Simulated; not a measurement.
**PbS: stress in a strained cell**

PbS is deformed so: z strained by +4 % at fixed volume. What stress and forces result, by LAPW, PAW and all-electron datasets made for the crystal?

Method: DFT PBE, scalar-relativistic.

1 further run of the same task is left out (it didn't finish). Runs told in other sessions of the task aren't counted.

## 1. The system as given

The structure is cubic, space group Fm-3m (No. 225). The conventional cell has a = 5.930 Å, b = 5.930 Å, c = 5.930 Å, α = 90.00°, β = 90.00°, γ = 90.00°. Pb (site symmetry m-3m) has 6 S at 2.96 Å in its first shell of neighbours. S (site symmetry m-3m) has 6 Pb at 2.96 Å in its first shell of neighbours.

Structure file:

```xyz
2
Lattice="0.0000 2.9650 2.9650 2.9650 0.0000 2.9650 2.9650 2.9650 0.0000" Properties=species:S:1:pos:R:3 pbc="T T T"
Pb    0.0000    0.0000    0.0000
S     2.9650    2.9650    2.9650
```

Atoms are numbered in the order of the input: Pb1, S2.

## 2. After the deformation

Space group Fm-3m before, I4/mmm after.

## 3. LAPW, all electrons

File input.yaml:

```yaml
crystal:
  lattice:
    - [0.0, 2.9074217034, 3.0836]
    - [2.9074217034, 0.0, 3.0836]
    - [2.9074217034, 2.9074217034, 0.0]
  atoms:
    - { symbol: Pb, position: [0.0, 0.0, 0.0] }
    - { symbol: S, position: [0.5, 0.5, 0.5] }
kpoints:
  mp_grid: { grid: [8, 8, 8] }
scf:
  occupations: { method: fermi_dirac, width: 0.01 }
hamiltonian:
  xc: pbe
  pseudopotentials: { kind: all_electron, lapw: { basis_error: 0.0005 } }
output:
  forces: true
  stress: true
  eigenvalues: true
```

Started as:

```console
dft run input.yaml --threads 1 --pin off --max-ram 2048MiB --backend cpu --events-out ev --progress --plain --runs-dir out
```

What it wrote (excerpt; [...] marks lines left out):

```text
LAPW: plane waves up to 7.247 Å⁻¹, error target 5.0e-4 eV per atom; small_component_spin mean_spin; S in spheres of 1.279 Å, 14 of its electrons in bands, Dirac shells []; Pb in spheres of 1.628 Å, 36 of its electrons in bands, Dirac shells []
[...]
Pseudopotentials: kind: all_electron
Pseudopotential: Pb, LAPW, valence charge 36, Koelling and Harmon's equation, gaussian nucleus
Pseudopotential: S, LAPW, valence charge 14, Koelling and Harmon's equation, gaussian nucleus
Functional definition: PBE
[...]
Crystal: 2 atoms, lattice volume = 52.132 Å³
Basis set: ecut = 200.10682667273042 eV, 331 PW (Γ), exchange–correlation at level 2
Bands: 30, of which v1, the nominal top of the filled ones, is band 25 counted from 1 (24 counted from 0)
Symmetry: 16 space group operations
Space group: I4/mmm (ITA 139), of the structure as read, at distance tolerance 3.7e-5 Å
k-points: 59 of 512
[...]
SCF iter   1: F=—  HF=-578930.796193 eV  |F-HF|=—  |Δ(HF+E_count)|=         —  Δρ=3.46e-2  dr2=1.43e0  ethr=2.85e-3  ⟨swp⟩=2.0  Hψ=11015  notcnv=0
[...]
the basis was enlarged: its passes take 157.1 KiB over the memory plan, 1 of 1 planned eigensolver slots
[...]
SCF iter   8: F=-578930.307478 eV  HF=-578930.307478 eV  |F-HF|=4.77e-9  |Δ(HF+E_count)|=   8.82e-8  Δρ=1.99e-6  dr2=2.06e-9  ethr=2.34e-10  ⟨swp⟩=3.0  Hψ=5453  notcnv=0
[...]
SCF converged after 8 iterations
Free energy (F): -578930.307478 eV
[...]
E sigma→0 (E₀):  -578930.307478 eV
Fermi energy:    11.721121 eV
[...]
--- Forces (eV/Å), atoms counted from 1 ---
  atom   1  Pb    -0.00000000    -0.00000000     0.00000000
  atom   2  S      0.00000000     0.00000000     0.00000000
[...]
--- Stress (GPa, compression-positive) ---
        5.141145       0.000000       0.000000
        0.000000       5.141145       0.000000
        0.000000       0.000000      -1.809250
  P = ⅓ Tr σ = 2.8243 GPa (28.243 kbar)
--- Band table (eV; the first three rows and the last of 59) ---
[...]
```

Run time: 18 s. Hardware: 1 thread of Arm Neoverse V1, shared host; peak memory 0.36 GiB.

In short: pressure 2.82 GPa; gap on the k mesh 0.27 eV.

## 4. PAW with frozen cores

input.yaml: that of step 3 with these lines changed.

```diff
@@ -14,3 +14,3 @@
   xc: pbe
-  pseudopotentials: { kind: all_electron, lapw: { basis_error: 0.0005 } }
+  pseudopotentials: { kind: paw }
 output:
@@ -19 +19,2 @@
   eigenvalues: true
+  efg: { contact_densities: true }
```

Started as:

```console
dft run input.yaml --threads 1 --pin off --max-ram 2048MiB --backend cpu --events-out ev --progress --plain --runs-dir out
```

What it wrote (excerpt; [...] marks lines left out):

```text
Pb: output.efg is read without spin–orbit coupling, which moves field gradients at and beside such atoms by some per cent and up to a factor of two; PAW files take it under magnetization.noncollinear and magnetization.spin_orbit
[...]
Pseudopotentials: kind: paw
Pseudopotential: Pb, paw, valence charge 14, recommended cutoff 420 eV (normal)
Pseudopotential: S, paw, valence charge 6, recommended cutoff 420 eV (normal)
[... 1 set-up line as earlier in the session ...]
[...]
Crystal: 2 atoms, lattice volume = 52.132 Å³
Basis set: ecut = 420 eV, 1015 PW (Γ), exchange–correlation on 60×60×60 points (8 copies of the dense FFT grid, shifted against one another)
Bands: 14, of which v1, the nominal top of the filled ones, is band 10 counted from 1 (9 counted from 0)
[... 2 set-up lines as earlier in the session ...]
k-points: 59 of 512
[...]
--- Forces (eV/Å), atoms counted from 1 ---
  atom   1  Pb    -0.00000000     0.00000000    -0.00000000
  atom   2  S      0.00000000    -0.00000000    -0.00000000
[...]
--- Stress (GPa, compression-positive) ---
        5.132948       0.000000       0.000000
        0.000000       5.132948       0.000000
        0.000000       0.000000      -1.819687
  P = ⅓ Tr σ = 2.8154 GPa (28.154 kbar)
--- PAW observables at the nuclei: V_zz in 10²¹ V/m², potentials from the cell's mean, atoms counted from 1 ---
  atom   1  Pb V_zz =   +17.982483   η = 0.0000   by run symmetry: allowed
            electrostatic potential = -17478.204374 V   contact ρ = 16532737.066967 e/Å³
  atom   2  S  V_zz =    +0.582553   η = 0.0000   by run symmetry: allowed
            electrostatic potential = -1636.674621 V   contact ρ = 19770.095963 e/Å³
--- Band table (eV; the first three rows and the last of 59) ---
  k-point 0: bands = ["-8.3776", "-8.3696", "-8.3696", "-8.3583", "-8.3315", "-5.1554", "2.4677", "6.1230", "6.1230", "6.5628", "12.8725", "14.1413", "14.1413", "14.9370"]
[...]
```

Run time: 4.8 s. Hardware: 1 thread of Arm Neoverse V1, shared host; peak memory 0.39 GiB.

In short: pressure 2.82 GPa; gap on the k mesh 0.27 eV; Vzz Pb1 17.98 (η = 0.00), S2 0.58 (η = 0.00) (10²¹ V/m²).

## 5. All-electron PAW on datasets made for the crystal

input.yaml: that of step 4 with these lines changed.

```diff
@@ -14,3 +14,3 @@
   xc: pbe
-  pseudopotentials: { kind: paw }
+  pseudopotentials: { kind: all_electron, datasets: crystal }
 output:
```

Started as:

```console
dft run input.yaml --threads 1 --pin off --max-ram 2048MiB --backend cpu --events-out ev --progress --plain --runs-dir out
```

What it wrote (excerpt; [...] marks lines left out):

```text
[...]
Pb: output.efg is read without spin–orbit coupling, which moves field gradients at and beside such atoms by some per cent and up to a factor of two; PAW files take it under magnetization.noncollinear and magnetization.spin_orbit
[...]
[... 1 set-up line as earlier in the session ...]
Pseudopotential: Pb, paw, valence charge 14, recommended cutoff 260 eV (normal), Koelling and Harmon's equation, gaussian nucleus
Pseudopotential: S, paw, valence charge 6, recommended cutoff 260 eV (normal), Koelling and Harmon's equation, gaussian nucleus
[... 1 set-up line as earlier in the session ...]
[...]
Crystal: 2 atoms, lattice volume = 52.132 Å³
Basis set: ecut = 260 eV, 517 PW (Γ), exchange–correlation on 48×48×48 points (8 copies of the dense FFT grid, shifted against one another)
Bands: 14, of which v1, the nominal top of the filled ones, is band 10 counted from 1 (9 counted from 0)
[... 1 set-up line as earlier in the session ...]
[...]
--- Forces (eV/Å), atoms counted from 1 ---
  atom   1  Pb    -0.00000000     0.00000000     0.00000000
  atom   2  S      0.00000000     0.00000000    -0.00000000
[...]
--- Stress (GPa, compression-positive) ---
        5.141382       0.000000       0.000000
        0.000000       5.141382       0.000000
        0.000000       0.000000      -1.809365
  P = ⅓ Tr σ = 2.8245 GPa (28.245 kbar)
--- PAW observables at the nuclei: V_zz in 10²¹ V/m², potentials from the cell's mean, atoms counted from 1 ---
  atom   1  Pb V_zz =   +18.394441   η = 0.0000   by run symmetry: allowed
            electrostatic potential = -17478.106592 V   contact ρ = 16521574.455436 e/Å³
  atom   2  S  V_zz =    +0.578013   η = 0.0000   by run symmetry: allowed
            electrostatic potential = -1636.567021 V   contact ρ = 19788.200277 e/Å³
--- Band table (eV; the first three rows and the last of 59) ---
  k-point 0: bands = ["-5.3278", "-5.3209", "-5.3209", "-5.3132", "-5.2868", "-2.1033", "5.5197", "9.1742", "9.1742", "9.6145", "15.9248", "17.1922"]
[...]
```

It took 6.8 s on 1 thread of Arm Neoverse V1, shared host; peak memory 0.44 GiB.

Read from it: pressure 2.82 GPa; gap on the k mesh 0.27 eV; Vzz Pb1 18.39 (η = 0.00), S2 0.58 (η = 0.00) (10²¹ V/m²).

## 6. Side by side

Stress (GPa, compression positive):

| method | xx | yy | zz | yz | xz | xy |
| --- | --- | --- | --- | --- | --- | --- |
| LAPW | 5.14 | 5.14 | -1.81 | 0.00 | 0.00 | 0.00 |
| PAW | 5.13 | 5.13 | -1.82 | 0.00 | 0.00 | 0.00 |
| crystal datasets | 5.14 | 5.14 | -1.81 | 0.00 | 0.00 | 0.00 |

| method | pressure (GPa) | gap on the k mesh (eV) | Vzz Pb1 (10²¹ V/m²) | Vzz S2 (10²¹ V/m²) | SCF cycles, by the record's count | time |
| --- | --- | --- | --- | --- | --- | --- |
| LAPW | 2.82 | 0.27 | – | – | 8 | 18 s |
| PAW | 2.82 | 0.27 | 17.98 | 0.58 | 6 | 4.8 s |
| crystal datasets | 2.82 | 0.27 | 18.39 | 0.58 | 7 | 6.8 s |

## 7. Outcome

```
                                 quantity                                           value
                                 pressure  LAPW 2.82, PAW 2.82, crystal datasets 2.82 GPa
largest shear or deviatoric stress (LAPW)                                        4.63 GPa
```

**Reading.** The largest part of the stress beyond the pressure is 4.63 GPa in size, in the zz component; the atoms are carried along and not relaxed. No run of the undeformed cell stands beside it, so pressure and stress hold what the given cell had before the change, as far as its symmetry allows. PAW: stress within 0.02 GPa of LAPW. Crystal datasets: stress within 0.01 GPa of LAPW. Spin-orbit coupling is left out, though the cell holds Pb; in elements this heavy it can shift bands and gaps by tenths of an eV.
